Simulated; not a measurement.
# CdTe: stress in a strained cell

Aim: deform CdTe (equal xy, yz and zx engineering shear strains of -3 %) and compute stress, forces and field gradients with LAPW, PAW and all-electron datasets made for the crystal.

Computed with an electronic-structure code (DFT PBEsol, scalar-relativistic, unless a step's input says otherwise).

### Step 1. The structure to begin with

The structure is trigonal, space group P3_121 (No. 152). The conventional cell has a = 4.625 Å, b = 4.625 Å, c = 10.500 Å, α = 90.00°, β = 90.00°, γ = 120.00°. Around Cd (site symmetry 2) lie 4 Te at 2.89 to 2.91 Å. Around Te (site symmetry 2) lie 4 Cd at 2.89 to 2.91 Å.

As a file:

```xyz
6
Lattice="4.6247 0.0000 0.0000 -2.3123 4.0051 0.0000 0.0000 0.0000 10.5000" Properties=species:S:1:pos:R:3 pbc="T T T"
Cd   -1.1414    1.9770    7.0000
Cd    1.1709    2.0281    0.0000
Cd    2.2829    0.0000    3.5000
Te   -1.1495    1.9910    1.7500
Te    1.1628    2.0141    5.2500
Te    2.2990    0.0000    8.7500
```

Atoms are numbered in the order of the input: Cd1, Cd2, Cd3, Te4, Te5, Te6.

### Step 2. After the deformation

Space group P3_121 before, P1 after.

### Step 3. LAPW, all electrons

Contents of input.yaml:

```yaml
crystal:
  lattice:
    - [4.6246684451, -0.0693700267, -0.0693700267]
    - [-2.3724104279, 4.0397653709, -0.025391192]
    - [-0.15749964, -0.15749964, 10.499976]
  atoms:
    - { symbol: Cd, position: [0.0, 0.493627, 0.6666666667] }
    - { symbol: Cd, position: [0.506373, 0.506373, 0.0] }
    - { symbol: Cd, position: [0.493627, 0.0, 0.3333333333] }
    - { symbol: Te, position: [0.0, 0.497123, 0.1666666667] }
    - { symbol: Te, position: [0.502877, 0.502877, 0.5] }
    - { symbol: Te, position: [0.497123, 0.0, 0.8333333333] }
kpoints:
  mp_grid: { grid: [9, 9, 4] }
  band_path:
    path:
      - [0.0, 0.0, 0.0]
      - [0.0, 0.0, 0.5]
      - [-0.5, 0.5, 0.0]
      - [0.0, 0.0, 0.0]
      - [0.0, -0.5, 0.0]
      - [-0.5, 0.0, 0.5]
      - [0.0, 0.0, 0.0]
      - [-0.5, 0.0, 0.0]
      - [0.0, -0.5, 0.5]
    npoints: 5
scf:
  occupations: { method: fermi_dirac, width: 0.03 }
hamiltonian:
  xc: pbesol
  pseudopotentials: { kind: all_electron, lapw: { basis_error: 0.0005 } }
output:
  forces: true
  stress: true
  eigenvalues: true
```

On the command line:

```bash
> dft run input.yaml --threads 2 --pin off --max-ram 8192MiB --backend cpu --events-out ev --progress --plain --runs-dir out
```

The log of the run, cut to the lines that bear on the results:

```text
LAPW: plane waves up to 8.430 Å⁻¹, error target 5.0e-4 eV per atom; small_component_spin mean_spin; Cd in spheres of 1.416 Å, 20 of its electrons in bands, Dirac shells []; Te in spheres of 1.397 Å, 24 of its electrons in bands, Dirac shells []
[...]
Pseudopotentials: kind: all_electron
Pseudopotential: Cd, LAPW, valence charge 20, Koelling and Harmon's equation, gaussian nucleus
Pseudopotential: Te, LAPW, valence charge 24, Koelling and Harmon's equation, gaussian nucleus
Functional definition: PBEsol
[...]
Crystal: 6 atoms, lattice volume = 194.350 Å³
Basis set: ecut = 270.78638063543013 eV, 1967 PW (Γ), FFT grids on a1+a2, −a1, a3, exchange–correlation at level 2
Bands: 80, of which v1, the nominal top of the filled ones, is band 66 counted from 1 (65 counted from 0)
Symmetry: 1 space group operations
Space group: P1 (ITA 1), of the structure as read, at distance tolerance 5.8e-5 Å
k-points: 163 of 324 (time reversal used)
[...]
SCF iter   1: F=—  HF=-1010915.499539 eV  |F-HF|=—  |Δ(HF+E_count)|=         —  Δρ=2.06e-2  dr2=1.92e0  ethr=1.45e-3  ⟨swp⟩=2.0  Hψ=82828  notcnv=0
[...]
the basis was enlarged: its passes take 238.8 KiB over the memory plan, 2 of 2 planned eigensolver slots
[...]
SCF iter  12: F=-1010914.706393 eV  HF=-1010914.706393 eV  |F-HF|=4.34e-8  |Δ(HF+E_count)|=   2.51e-8  Δρ=2.03e-6  dr2=5.09e-8  ethr=1.32e-10  ⟨swp⟩=2.8  Hψ=37898  notcnv=0
[...]
NSCF: frozen V_eff on 41 k-points
SCF converged after 12 iterations
Free energy (F): -1010914.706393 eV
[...]
E sigma→0 (E₀):  -1010914.706094 eV
Entropy (-TS):   -0.000597 eV (-0.100 meV/atom)
Fermi energy:    9.533675 eV
[...]
--- Forces (eV/Å), atoms counted from 1 ---
  atom   1  Cd    -0.03646956    -0.08414058    -0.08068817
  atom   2  Cd    -0.16669046     0.08120503    -0.06758177
  atom   3  Cd     0.04212301     0.17312940     0.14952586
  atom   4  Te     0.05760252    -0.16673968    -0.07774973
  atom   5  Te    -0.04513292    -0.04457024    -0.05334200
  atom   6  Te     0.14855697     0.04112652     0.12983532
[...]
--- Stress (GPa, compression-positive) ---
       -2.485568       0.662691       0.779135
        0.662691      -2.398916       0.798151
        0.779135       0.798151      -2.727796
  P = ⅓ Tr σ = -2.5374 GPa (-25.374 kbar)
--- Band table (eV; the first three rows and the last of 163) ---
[...]
```

Run time: 15 min. Hardware: 2 threads of Arm Neoverse V1, shared host; peak memory 3.3 GiB.

This run gives: pressure -2.54 GPa; no gap; largest force 0.233 eV/Å.

### Step 4. PAW with frozen cores

Edit input.yaml of step 3 so:

```diff
@@ -14,14 +14,2 @@
   mp_grid: { grid: [9, 9, 4] }
-  band_path:
-    path:
-      - [0.0, 0.0, 0.0]
-      - [0.0, 0.0, 0.5]
-      - [-0.5, 0.5, 0.0]
-      - [0.0, 0.0, 0.0]
-      - [0.0, -0.5, 0.0]
-      - [-0.5, 0.0, 0.5]
-      - [0.0, 0.0, 0.0]
-      - [-0.5, 0.0, 0.0]
-      - [0.0, -0.5, 0.5]
-    npoints: 5
 scf:
@@ -30,3 +18,3 @@
   xc: pbesol
-  pseudopotentials: { kind: all_electron, lapw: { basis_error: 0.0005 } }
+  pseudopotentials: { kind: paw }
 output:
@@ -35 +23,6 @@
   eigenvalues: true
+  efg: { contact_densities: true }
+  write_density: true
+  write_potential: true
+  elf: true
+  volumetric_format: npy
```

On the command line:

```bash
> dft run input.yaml --threads 2 --pin off --max-ram 8192MiB --backend cpu --events-out ev --progress --plain --runs-dir out
```

The log of the run:

```text
Cd, Te: output.efg is read without spin–orbit coupling, which moves field gradients at and beside such atoms by some per cent and up to a factor of two; PAW files take it under magnetization.noncollinear and magnetization.spin_orbit
Engine: dft
Pseudopotentials: kind: paw
Pseudopotential: Cd, paw, valence charge 20, recommended cutoff 420 eV (normal)
Pseudopotential: Te, paw, valence charge 16, recommended cutoff 420 eV (normal)
[... 1 set-up line as earlier in the session ...]
  exchange = pbesol_x
  correlation = pbesol_c
Crystal: 6 atoms, lattice volume = 194.350 Å³
Basis set: ecut = 420 eV, 3821 PW (Γ), exchange–correlation on 64×64×144 points (8 copies of the dense FFT grid, shifted against one another)
Bands: 65, of which v1, the nominal top of the filled ones, is band 54 counted from 1 (53 counted from 0)
[... 2 set-up lines as earlier in the session ...]
k-points: 163 of 324 (time reversal used)
Non-local potential: Cd, projectors of the file, l = 0: 3, l = 1: 2, l = 2: 2, l = 3: 1
Non-local potential: Te, projectors of the file, l = 0: 2, l = 1: 2, l = 2: 2, l = 3: 2
PAW form: soft (Blöchl's): semilocal exchange-correlation on the pseudo side does not see the compensation charge
PAW frozen core: Cd, regenerated for the run's functional, and the local potential with it (the file was generated under x = pbe(κ = 0.804, μ = 0.2195149727645171), c = pbe(β = 0.06672455060314922))
PAW frozen core: Te, regenerated for the run's functional, and the local potential with it (the file was generated under x = pbe(κ = 0.804, μ = 0.2195149727645171), c = pbe(β = 0.06672455060314922))
PAW one-centre angular grid: Cd, 590 points (default); XC on 64 Gauss nodes
PAW one-centre angular grid: Te, 590 points (default); XC on 64 Gauss nodes
Initial density: superposition of atomic densities (neutral atoms: chi_scale 0, normalization atom), corrected by the library's trained network
Initial wavefunctions: pseudopotential atomic-orbital guess
Functional: x = pbesol(κ = 0.804, μ = 0.12345679012345678), c = pbesol(β = 0.046)
SCF iter   1: F=—  HF=-45258.400858 eV  |F-HF|=—  |Δ(HF+E_count)|=         —  Δρ=3.77e-3  dr2=3.10e-2  ethr=1.77e-3  ⟨swp⟩=7.1  Hψ=40401  notcnv=0  defer=131
preconditioner: auto → Resta (q_TF=auto, 2.474 Å⁻¹)  ε∞=4.3  [insulator: Δε(μ)=0.851 eV  Ē_g=10.835 eV  σ=0.030 eV  W_gap=0.77  n_scr=50 (ndim 8)  ℏωp=19.6 eV  f_vac=0.063  D(μ)=0.18/eV (n_scr^D=0)  ε∞_Penn≈4.3]
SCF iter   2: F=—  HF=-45258.391920 eV  |F-HF|=—  |Δ(HF+E_count)|=   8.94e-3  Δρ=1.50e-3  dr2=6.68e-3  ethr=2.87e-5  ⟨swp⟩=2.0  Hψ=17717  notcnv=0  defer=707
SCF iter   3: F=—  HF=-45258.390755 eV  |F-HF|=—  |Δ(HF+E_count)|=   1.17e-3  Δρ=3.79e-4  dr2=3.51e-4  ethr=6.18e-6  ⟨swp⟩=2.0  Hψ=14250  notcnv=0  defer=707
SCF iter   4: F=—  HF=-45258.390808 eV  |F-HF|=—  |Δ(HF+E_count)|=   5.28e-5  Δρ=1.46e-4  dr2=5.17e-5  ethr=3.25e-7  ⟨swp⟩=2.2  Hψ=16715  notcnv=0  defer=707
SCF iter   5: F=—  HF=-45258.390966 eV  |F-HF|=—  |Δ(HF+E_count)|=   1.58e-4  Δρ=4.54e-5  dr2=4.63e-6  ethr=4.79e-8  ⟨swp⟩=2.0  Hψ=14290  notcnv=0  defer=707
SCF iter   6: F=—  HF=-45258.390970 eV  |F-HF|=—  |Δ(HF+E_count)|=   4.16e-6  Δρ=1.35e-5  dr2=2.85e-7  ethr=4.29e-9  ⟨swp⟩=2.0  Hψ=14290  notcnv=0  defer=707
SCF iter   7: F=-45258.390970 eV  HF=-45258.390970 eV  |F-HF|=2.84e-9  |Δ(HF+E_count)|=   4.63e-8  Δρ=2.95e-6  dr2=1.56e-8  ethr=9.26e-11  ⟨swp⟩=15.2  Hψ=79112  notcnv=0
SCF 1 converged in 7 iterations: F = -45258.390970 eV  dr2 = 1.56e-8
SCF converged after 7 iterations
Free energy (F): -45258.390970 eV
Harris-Foulkes:  -45258.390970 eV  (|F-HF|=2.84e-9)
Internal energy: -45258.390372 eV  (E = F + TS)
E sigma→0 (E₀):  -45258.390671 eV
Entropy (-TS):   -0.000598 eV (-0.100 meV/atom)
Fermi energy:    8.099872 eV
--- Per-component energies (eV) ---
  E_band       = -2309.977913
  E_kinetic    = 2053.657466
  E_local      = -15255.162981  (includes V_loc(G=0)·N_el)
  E_nonlocal   = -813.461058
  E_hartree    = 7719.751203
  E_xc         = -893.523359
  E_vxc        = -971.731570  (∫ρ·V_xc dr)
  E_paw        = -25797.323814  (= ΣΔE_a)
  E_vpaw       = -2762.797045  (= ΣTr[D̂ρ^β])
  E_aug_tail   = -0.000501  (compensation charges beyond the density's cutoff)
  E_ewald      = -12274.477653
  E_core_change = 2.150325  (= ΣΔE_core)
  E_smearing   = -0.000598  (= −TS)
  E_closure    = 0.000000  (closes the sum)
  Σ components = -45258.390970   (vs F -45258.390970, Δ=0.00e0)
--- Forces (eV/Å), atoms counted from 1 ---
  atom   1  Cd    -0.03649354    -0.08398519    -0.08058260
  atom   2  Cd    -0.16661471     0.08117292    -0.06749334
  atom   3  Cd     0.04204484     0.17301501     0.14932877
  atom   4  Te     0.05760268    -0.16662217    -0.07769811
  atom   5  Te    -0.04510779    -0.04462280    -0.05332943
  atom   6  Te     0.14856694     0.04104359     0.12977518
  max |Σ_I F_I| component: 1.57e-6 eV/Å
--- Stress (GPa, compression-positive) ---
       -2.494422       0.662988       0.779489
        0.662988      -2.407856       0.798480
        0.779489       0.798480      -2.738376
  P = ⅓ Tr σ = -2.5469 GPa (-25.469 kbar)
--- PAW observables at the nuclei: V_zz in 10²¹ V/m², potentials from the cell's mean, atoms counted from 1 ---
  atom   1  Cd V_zz =    +6.494658   η = 0.7051   by run symmetry: allowed
            electrostatic potential = -7704.812508 V   contact ρ = 1034394.238062 e/Å³
  atom   2  Cd V_zz =    +7.084899   η = 0.5938   by run symmetry: allowed
            electrostatic potential = -7704.755361 V   contact ρ = 1034393.580615 e/Å³
  atom   3  Cd V_zz =    +6.905414   η = 0.8259   by run symmetry: allowed
            electrostatic potential = -7704.783122 V   contact ρ = 1034394.196858 e/Å³
  atom   4  Te V_zz =   -12.565570   η = 0.5824   by run symmetry: allowed
            electrostatic potential = -8646.857117 V   contact ρ = 1466649.784789 e/Å³
  atom   5  Te V_zz =   -15.051867   η = 0.6771   by run symmetry: allowed
            electrostatic potential = -8646.917983 V   contact ρ = 1466650.373606 e/Å³
  atom   6  Te V_zz =   -13.904743   η = 0.6193   by run symmetry: allowed
            electrostatic potential = -8646.886402 V   contact ρ = 1466650.027544 e/Å³
--- Band table (eV; the first three rows and the last of 163) ---
  k-point 0: bands = ["-94.0828", "-94.0612", "-94.0357", "-55.1880", "-55.1703", "-55.1680", "-55.1642", "-55.1494", "-55.1480", "-55.1367", "-55.1268", "-55.1216", "-28.0841", "-28.0761", "-28.0505", "-28.0485", "-28.0442", "-28.0278", "-28.0209", "-28.0149", "-28.0116", "-28.0097", "-27.9923", "-27.9845", "-27.9745", "-27.9534", "-27.9458", "-3.2482", "-2.6771", "-2.6162", "-0.3250", "-0.3036", "-0.1847", "-0.1687", "-0.1440", "-0.1157", "-0.1077", "-0.0844", "-0.0794", "-0.0617", "-0.0580", "-0.0464", "-0.0050", "0.0843", "0.0883", "4.1817", "4.2647", "6.2750", "7.4413", "7.4938", "7.5320", "7.6115", "7.7298", "8.0005", "8.0328", "10.3616", "10.5275", "12.0229", "12.0824", "12.7881", "12.9291", "13.9718", "14.0911", "14.2957", "14.4514"]
  k-point 1: bands = ["-94.0828", "-94.0612", "-94.0357", "-55.1880", "-55.1703", "-55.1680", "-55.1642", "-55.1494", "-55.1480", "-55.1367", "-55.1268", "-55.1216", "-28.0841", "-28.0761", "-28.0505", "-28.0485", "-28.0442", "-28.0277", "-28.0209", "-28.0149", "-28.0116", "-28.0097", "-27.9923", "-27.9845", "-27.9745", "-27.9534", "-27.9458", "-3.2019", "-2.8635", "-2.4725", "-0.3588", "-0.2519", "-0.1903", "-0.1685", "-0.1451", "-0.1334", "-0.1056", "-0.0880", "-0.0861", "-0.0655", "-0.0577", "-0.0360", "0.0006", "0.0447", "0.1433", "3.6424", "5.0447", "6.3711", "7.0030", "7.0577", "7.4581", "7.6185", "7.7153", "7.9075", "8.9294", "10.1765", "10.5640", "11.6466", "12.5941", "12.7309", "13.4010", "13.4767", "13.9326", "14.1484", "14.3851"]
  k-point 2: bands = ["-94.0828", "-94.0612", "-94.0357", "-55.1880", "-55.1703", "-55.1680", "-55.1642", "-55.1494", "-55.1480", "-55.1367", "-55.1268", "-55.1216", "-28.0841", "-28.0761", "-28.0505", "-28.0485", "-28.0442", "-28.0277", "-28.0209", "-28.0149", "-28.0116", "-28.0097", "-27.9923", "-27.9845", "-27.9745", "-27.9534", "-27.9458", "-3.0986", "-3.0288", "-2.4070", "-0.3740", "-0.2034", "-0.1905", "-0.1728", "-0.1646", "-0.1512", "-0.1028", "-0.0911", "-0.0878", "-0.0679", "-0.0570", "-0.0302", "0.0092", "0.0260", "0.1741", "3.4281", "5.9695", "6.0291", "6.6445", "6.6486", "7.4656", "7.6287", "7.6958", "8.0636", "9.6524", "9.7121", "10.5863", "11.5023", "12.7809", "12.9364", "13.3885", "13.5197", "14.0495", "14.0974", "14.2340"]
  k-point 162: bands = ["-94.0828", "-94.0612", "-94.0357", "-55.1880", "-55.1703", "-55.1680", "-55.1643", "-55.1494", "-55.1480", "-55.1367", "-55.1268", "-55.1216", "-28.0843", "-28.0758", "-28.0506", "-28.0480", "-28.0440", "-28.0278", "-28.0210", "-28.0150", "-28.0114", "-28.0095", "-27.9925", "-27.9841", "-27.9743", "-27.9536", "-27.9454", "-2.7487", "-2.5894", "-2.5048", "-0.2687", "-0.2102", "-0.1905", "-0.1388", "-0.1199", "-0.0981", "-0.0765", "-0.0664", "-0.0565", "-0.0406", "-0.0225", "-0.0117", "0.1324", "0.2595", "0.4166", "3.5922", "3.9819", "4.6926", "5.5387", "5.9429", "6.3724", "6.6357", "6.9505", "7.1971", "9.7152", "10.1644", "10.6044", "11.3782", "11.9058", "12.7233", "13.0292", "13.8371", "14.4095", "14.6160", "15.1534"]
```

Run time: 2 min. Hardware: 2 threads of Arm Neoverse V1, shared host; peak memory 1.4 GiB.

This run gives: pressure -2.55 GPa; no gap; largest force 0.232 eV/Å; Vzz Cd1 6.49 (η = 0.71), Cd2 7.08 (η = 0.59), Cd3 6.91 (η = 0.83), Te4 -12.57 (η = 0.58) (10²¹ V/m²).

Density in a lattice plane of the grid's cell (edges 4.63 and 10.50 Å, at 0.494 of the third edge), which holds Cd and Te.

Values in e/Å³, 12 rows by 6 columns:
```
 0.03  0.05  0.30  1.35  0.26  0.05
 0.06  0.06  0.06  0.06  0.06  0.06
 1.34  0.30  0.05  0.03  0.05  0.26
25.14  2.17  0.11  0.08  0.12  2.12
 1.18  0.32  0.43  0.89  0.46  0.36
 0.06  0.16  1.42 16.55  1.32  0.15
 0.03  0.07  0.39  0.90  0.35  0.07
 0.08  0.07  0.07  0.08  0.06  0.07
 0.90  0.38  0.07  0.03  0.07  0.36
16.90  1.35  0.15  0.06  0.16  1.45
 0.99  0.42  0.32  1.32  0.38  0.47
 0.08  0.11  2.18 25.84  2.21  0.12
```
Columns run along the first of these edges and rows up along the second, over one cell in 6 and 12 even steps from the bottom left corner. Atoms in the plane (fractional): Cd at (0.00, 0.67), Cd at (0.51, 1.00), Te at (1.00, 0.17), Te at (0.50, 0.50).

ELF in the same plane.

Values, 12 rows by 6 columns:
```
0.03 0.09 0.19 0.32 0.19 0.09
0.11 0.13 0.12 0.11 0.14 0.13
0.32 0.19 0.10 0.02 0.09 0.19
0.90 0.39 0.21 0.33 0.22 0.39
0.32 0.17 0.65 0.50 0.63 0.18
0.11 0.54 0.42 0.22 0.42 0.51
0.02 0.25 0.57 0.50 0.58 0.22
0.31 0.14 0.14 0.33 0.14 0.14
0.48 0.56 0.23 0.02 0.23 0.58
0.29 0.43 0.53 0.10 0.53 0.42
0.47 0.65 0.18 0.32 0.19 0.62
0.31 0.20 0.39 0.92 0.39 0.21
```
Columns run along the first of these edges and rows up along the second, over one cell in 6 and 12 even steps from the bottom left corner. Atoms in the plane (fractional): Cd at (0.00, 0.67), Cd at (0.51, 1.00), Te at (1.00, 0.17), Te at (0.50, 0.50).

Both are smooth fields of the valence electrons: close to the nuclei they are not physical.

The highest ELF values outside the cores: 0.74 beside Te, off the lines to its neighbours, 1.4 Å from Te.

(Part 1 of 2 ends here.)
